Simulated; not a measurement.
# In: energies, forces and stress near the listed structure, part 2 of 2

Aim: see how energy, forces, stress and gap of In answer to further strains and shifts, swapped elements, distortions that keep the symmetry, other functionals. Nothing is relaxed unless a step says so.

DFT PBE, scalar-relativistic, plane waves, PAW.

## Step 5: Another functional, on a distorted cell: PBEsol

The change: strain xx, yy, zz, yz, xz, xy = +0.0, +0.0, +0.0, +0.0, +0.0, +0.0 %.

Input file input.yaml:

```yaml
crystal:
  lattice:
    - [1.6700041367, 0.9641773379, 8.2092688919]
    - [-1.6700041367, 0.9641773379, 8.2092688919]
    - [0.0, -1.9283546757, 8.2092688919]
  atoms:
    - { symbol: In, position: [0.0, 0.0, 0.0] }
    - { symbol: In, position: [0.77801224, 0.77801224, 0.77801224] }
    - { symbol: In, position: [0.22198776, 0.22198776, 0.22198776] }
basis:
  ecutwfc: 420
kpoints:
  mp_grid: { grid: [15, 15, 15] }
hamiltonian:
  xc: pbesol
scf:
  occupations: { method: gaussian, width: 0.1 }
output:
  forces: true
  stress: true
  eigenvalues: true
```

On the command line:

```sh
$ dft run input.yaml --threads 1 --pin off --max-ram 1331MiB --backend cpu --events-out ev --progress --plain --runs-dir out
```

Log (excerpt; [...] marks lines left out):

```text
Warning: RAYON_NUM_THREADS=1 ignored (pool sized by the plan → 1); use --threads N
[...]
Pseudopotentials: kind: paw
Pseudopotential: In, paw, valence charge 13, recommended cutoff 420 eV (normal), In.paw
Functional definition: PBEsol
[...]
Crystal: 3 atoms, lattice volume = 79.310 Å³
Basis set: ecut = 420 eV, 1569 PW (Γ), FFT grids on a1−a3, a2−a3, a3, exchange–correlation on 48×48×120 points (8 copies of the dense FFT grid, shifted against one another)
Bands: 24, of which v1, the nominal top of the filled ones, is band 20 counted from 1 (19 counted from 0)
Symmetry: 12 space group operations
Space group: R-3m (ITA 166), of the structure as read, at distance tolerance 4.3e-5 Å
k-points: 344 of 3375
[...]
SCF iter   1: F=—  HF=-16576.210290 eV  |F-HF|=—  |Δ(HF+E_count)|=         —  Δρ=2.86e-3  dr2=7.09e-3  ethr=1.77e-3  ⟨swp⟩=5.6  Hψ=35706  notcnv=0
[...]
SCF iter   7: F=-16576.202664 eV  HF=-16576.202664 eV  |F-HF|=3.86e-9  |Δ(HF+E_count)|=   1.68e-7  Δρ=1.87e-6  dr2=6.65e-9  ethr=2.56e-10  ⟨swp⟩=6.7  Hψ=39196  notcnv=0
[...]
SCF converged after 7 iterations
Free energy (F): -16576.202664 eV
[...]
E sigma→0 (E₀):  -16576.199311 eV
Entropy (-TS):   -0.006705 eV (-2.235 meV/atom)
Fermi energy:    9.934105 eV
[...]
--- Forces (eV/Å), atoms counted from 1 ---
  atom   1  In    -0.00000000     0.00000000     0.00000000
  atom   2  In     0.00000000     0.00000000     0.00253408
  atom   3  In     0.00000000    -0.00000000    -0.00253408
[...]
--- Stress (GPa, compression-positive) ---
       -1.281923       0.000000       0.000000
        0.000000      -1.281923      -0.000000
        0.000000      -0.000000      -1.346653
  P = ⅓ Tr σ = -1.3035 GPa (-13.035 kbar)
--- Band table (eV; the first three rows and the last of 344) ---
  k-point 0: bands = ["-4.6492", "-4.6425", "-4.6038", "-4.5962", "-4.5962", "-4.5706", "-4.5706", "-4.5604", "-4.5604", "-4.4675", "-4.4675", "-4.3345", "-4.3345", "-4.3284", "-4.3284", "0.4507", "2.8942", "2.9199", "10.4229", "10.4427", "18.6725", "18.6725", "18.7507", "18.7507"]
[...]
```

Run time: 37 s. Hardware: 1 thread of an Arm CPU, shared host; peak memory 0.69 GiB.

## Step 6: Substitution of an element, cell strained: In → B, first probe

The change: B takes all sites of In, and lengths are scaled by 0.755 as a first guess of the size; strain xx, yy, zz, yz, xz, xy = -1.5, -1.5, -4.5, +0.0, +0.0, +0.0 %; atoms moved by 0.06 Å root mean square, at most 0.07 Å.

Input file input.yaml:

```yaml
crystal:
  lattice:
    - [1.2412740424, 0.7166499025, 5.9158710765]
    - [-1.2412740424, 0.7166499025, 5.9158710765]
    - [0.0, -1.433299805, 5.9158710765]
  atoms:
    - { symbol: B, position: [0.0, 0.0, 0.0] }
    - { symbol: B, position: [0.7750277737, 0.7750277737, 0.7750277737] }
    - { symbol: B, position: [0.2249722263, 0.2249722263, 0.2249722263] }
basis:
  ecutwfc: 420
kpoints:
  mp_grid: { grid: [9, 9, 9] }
hamiltonian:
  xc: pbe
scf:
  occupations: { method: gaussian, width: 0.1 }
output:
  forces: true
  stress: true
  eigenvalues: true
```

On the command line:

```sh
$ dft run input.yaml --threads 1 --pin off --max-ram 1331MiB --backend cpu --events-out ev --progress --plain --runs-dir out
```

Log (excerpt; [...] marks lines left out):

```text
Warning: RAYON_NUM_THREADS=1 ignored (pool sized by the plan → 1); use --threads N
[...]
Pseudopotentials: kind: paw
Pseudopotential: B, paw, valence charge 3, recommended cutoff 420 eV (normal), B.paw
Functional definition: PBE
[...]
Crystal: 3 atoms, lattice volume = 31.575 Å³
Basis set: ecut = 420 eV, 595 PW (Γ), FFT grids on a1−a3, a2−a3, a3, exchange–correlation on 36×36×90 points (8 copies of the dense FFT grid, shifted against one another)
Bands: 9, of which v1, the nominal top of the filled ones, is band 5 counted from 1 (4 counted from 0)
Symmetry: 12 space group operations
Space group: R-3m (ITA 166), of the structure as read, at distance tolerance 3.2e-5 Å
k-points: 85 of 729
[...]
SCF iter   1: F=—  HF=-460.294023 eV  |F-HF|=—  |Δ(HF+E_count)|=         —  Δρ=2.17e-3  dr2=3.83e-3  ethr=1.77e-3  ⟨swp⟩=4.6  Hψ=4490  notcnv=0
[...]
SCF iter   6: F=-460.293890 eV  HF=-460.293890 eV  |F-HF|=9.88e-10  |Δ(HF+E_count)|=   1.66e-8  Δρ=1.88e-6  dr2=1.80e-9  ethr=1.11e-9  ⟨swp⟩=4.5  Hψ=2404  notcnv=0
[...]
SCF converged after 6 iterations
Free energy (F): -460.293890 eV
[...]
E sigma→0 (E₀):  -460.289723 eV
Entropy (-TS):   -0.008334 eV (-2.778 meV/atom)
Fermi energy:    6.264566 eV
[...]
--- Forces (eV/Å), atoms counted from 1 ---
  atom   1  B     -0.00000000    -0.00000000    -0.00000000
  atom   2  B      0.00000000    -0.00000000    -0.56972377
  atom   3  B      0.00000000     0.00000000     0.56972377
[...]
--- Stress (GPa, compression-positive) ---
      -40.108726       0.000000       0.000000
        0.000000     -40.108726      -0.000000
        0.000000      -0.000000     -44.464313
  P = ⅓ Tr σ = -41.5606 GPa (-415.606 kbar)
--- Band table (eV; the first three rows and the last of 85) ---
  k-point 0: bands = ["-6.5301", "-3.0776", "-2.6834", "7.1853", "7.7626", "14.3009", "14.3009", "14.4919", "14.4919"]
[...]
```

It took 1.6 s on 1 thread of an Arm CPU, shared host; peak memory 0.28 GiB.

## Step 7: Substitution of an element, cell strained: In → B

Changes to input.yaml since step 6:

```diff
@@ -12,3 +12,3 @@
 kpoints:
-  mp_grid: { grid: [9, 9, 9] }
+  mp_grid: { grid: [21, 21, 21] }
 hamiltonian:
```

On the command line:

```sh
$ dft run input.yaml --threads 1 --pin off --max-ram 1331MiB --backend cpu --events-out ev --progress --plain --runs-dir out
```

Log (excerpt; [...] marks lines left out):

```text
Warning: RAYON_NUM_THREADS=1 ignored (pool sized by the plan → 1); use --threads N
[...]
Pseudopotentials: kind: paw
Pseudopotential: B, paw, valence charge 3, recommended cutoff 420 eV (normal), B.paw
Functional definition: PBE
[...]
Crystal: 3 atoms, lattice volume = 31.575 Å³
Basis set: ecut = 420 eV, 595 PW (Γ), FFT grids on a1−a3, a2−a3, a3, exchange–correlation on 36×36×90 points (8 copies of the dense FFT grid, shifted against one another)
Bands: 9, of which v1, the nominal top of the filled ones, is band 5 counted from 1 (4 counted from 0)
Symmetry: 12 space group operations
Space group: R-3m (ITA 166), of the structure as read, at distance tolerance 3.2e-5 Å
k-points: 891 of 9261
[...]
SCF iter   1: F=—  HF=-460.319025 eV  |F-HF|=—  |Δ(HF+E_count)|=         —  Δρ=3.13e-3  dr2=1.16e-2  ethr=1.77e-3  ⟨swp⟩=4.6  Hψ=47075  notcnv=0
[...]
SCF iter   6: F=-460.317601 eV  HF=-460.317601 eV  |F-HF|=1.19e-10  |Δ(HF+E_count)|=   6.78e-9  Δρ=9.65e-7  dr2=3.77e-10  ethr=1.95e-10  ⟨swp⟩=2.8  Hψ=28373  notcnv=0
[...]
SCF converged after 6 iterations
Free energy (F): -460.317601 eV
[...]
E sigma→0 (E₀):  -460.314771 eV
Entropy (-TS):   -0.005660 eV (-1.887 meV/atom)
Fermi energy:    6.321887 eV
[...]
--- Forces (eV/Å), atoms counted from 1 ---
  atom   1  B     -0.00000000     0.00000000     0.00000000
  atom   2  B      0.00000000     0.00000000    -0.49063095
  atom   3  B      0.00000000    -0.00000000     0.49063095
[...]
--- Stress (GPa, compression-positive) ---
      -41.026256       0.000000       0.000000
        0.000000     -41.026256      -0.000000
        0.000000      -0.000000     -41.814016
  P = ⅓ Tr σ = -41.2888 GPa (-412.888 kbar)
--- Band table (eV; the first three rows and the last of 891) ---
  k-point 0: bands = ["-6.5345", "-3.0825", "-2.6761", "7.1878", "7.7604", "14.2851", "14.2851", "14.5062", "14.5062"]
[...]
```

Run time: 16 s. Hardware: 1 thread of an Arm CPU, shared host; peak memory 0.51 GiB.

## Step 8: A change within the space group

What differs from the listed cell: strain xx, yy, zz, yz, xz, xy = +1.1, +1.1, +10.1, +0.0, +0.0, +0.0 %; atoms moved by 0.25 Å root mean square, at most 0.31 Å.

Input file input.yaml:

```yaml
crystal:
  lattice:
    - [1.6885037126, 0.974858073, 9.0388792772]
    - [-1.6885037126, 0.974858073, 9.0388792772]
    - [0.0, -1.949716146, 9.0388792772]
  atoms:
    - { symbol: In, position: [0.0, 0.0, 0.0] }
    - { symbol: In, position: [0.7904475162, 0.7904475162, 0.7904475162] }
    - { symbol: In, position: [0.2095524838, 0.2095524838, 0.2095524838] }
basis:
  ecutwfc: 420
kpoints:
  mp_grid: { grid: [15, 15, 15] }
hamiltonian:
  xc: pbe
scf:
  occupations: { method: gaussian, width: 0.1 }
output:
  forces: true
  stress: true
  eigenvalues: true
```

On the command line:

```sh
$ dft run input.yaml --threads 1 --pin off --max-ram 1331MiB --backend cpu --events-out ev --progress --plain --runs-dir out
```

Log (excerpt; [...] marks lines left out):

```text
Warning: RAYON_NUM_THREADS=1 ignored (pool sized by the plan → 1); use --threads N
[...]
Pseudopotentials: kind: paw
Pseudopotential: In, paw, valence charge 13, recommended cutoff 420 eV (normal), In.paw
Functional definition: PBE
[...]
Crystal: 3 atoms, lattice volume = 89.271 Å³
Basis set: ecut = 420 eV, 1777 PW (Γ), FFT grids on a1−a3, a2−a3, a3, exchange–correlation on 48×48×128 points (8 copies of the dense FFT grid, shifted against one another)
Bands: 24, of which v1, the nominal top of the filled ones, is band 20 counted from 1 (19 counted from 0)
Symmetry: 12 space group operations
Space group: R-3m (ITA 166), of the structure as read, at distance tolerance 4.5e-5 Å
k-points: 344 of 3375
[...]
SCF iter   1: F=—  HF=-16793.178644 eV  |F-HF|=—  |Δ(HF+E_count)|=         —  Δρ=2.30e-3  dr2=6.18e-2  ethr=1.77e-3  ⟨swp⟩=6.0  Hψ=36825  notcnv=0
[...]
SCF iter   8: F=-16793.167461 eV  HF=-16793.167461 eV  |F-HF|=6.62e-9  |Δ(HF+E_count)|=   2.30e-8  Δρ=4.66e-6  dr2=1.70e-8  ethr=2.56e-10  ⟨swp⟩=6.8  Hψ=33146  notcnv=0
[...]
SCF converged after 8 iterations
Free energy (F): -16793.167461 eV
[...]
E sigma→0 (E₀):  -16793.164640 eV
Entropy (-TS):   -0.005641 eV (-1.880 meV/atom)
Fermi energy:    8.581219 eV
[...]
--- Forces (eV/Å), atoms counted from 1 ---
  atom   1  In     0.00000000     0.00000000     0.00000000
  atom   2  In    -0.00000000    -0.00000000    -1.24991546
  atom   3  In     0.00000000     0.00000000     1.24991546
[...]
--- Stress (GPa, compression-positive) ---
        0.273022      -0.000000       0.000000
       -0.000000       0.273022      -0.000000
        0.000000      -0.000000       0.849468
  P = ⅓ Tr σ = 0.4652 GPa (4.652 kbar)
--- Band table (eV; the first three rows and the last of 344) ---
  k-point 0: bands = ["-6.2258", "-6.1698", "-6.1698", "-6.1218", "-6.1218", "-6.0528", "-6.0316", "-5.9663", "-5.9663", "-5.9361", "-5.9361", "-5.8249", "-5.8249", "-5.7684", "-5.7684", "-0.7998", "1.3849", "2.5526", "7.9511", "8.6363", "16.6610", "16.6610", "17.1532", "17.8317"]
[...]
```

Wall time 40 s (1 thread of an Arm CPU, shared host); peak memory 0.72 GiB.

## Step 9: Summary of results

The summary covers parts 1 to 2.

| step | case | energy (meV/atom) | pressure (GPa) | largest force (eV/Å) | gap on the mesh (eV) |
| --- | --- | --- | --- | --- | --- |
| 2 | a change within a subgroup | +0.0 | -0.6 | 0.29 | 0.00 |
| 3 | a change within the space group | +39.8* | 2.3 | 0.68 | 0.00 |
| 4 | a change within the space group | +15.7* | 1.3 | 0.32 | 0.00 |
| 5 | another functional, on a distorted cell: PBEsol | n/a | -1.3 | 0.00 | 0.00 |
| 7 | substitution of an element, cell strained: In → B | n/a | -41.3 | 0.49 | 0.00 |
| 8 | a change within the space group | +103.6* | 0.5 | 1.25 | 0.00 |

Energies are counted from step 2, with the smearing taken to zero; a star marks another k mesh, which can shift energies by itself, so starred rows don't rank against the others. Other atoms or functionals have another zero of energy (n/a). A gap of 0.00 means none on the mesh at this level.

What this shows: Among the distorted cells of the listed formula and level the largest force, 1.25 eV/Å, comes in step 8, shared by 2 atoms. The distorted cells of the listed formula and level show no gap on the mesh.
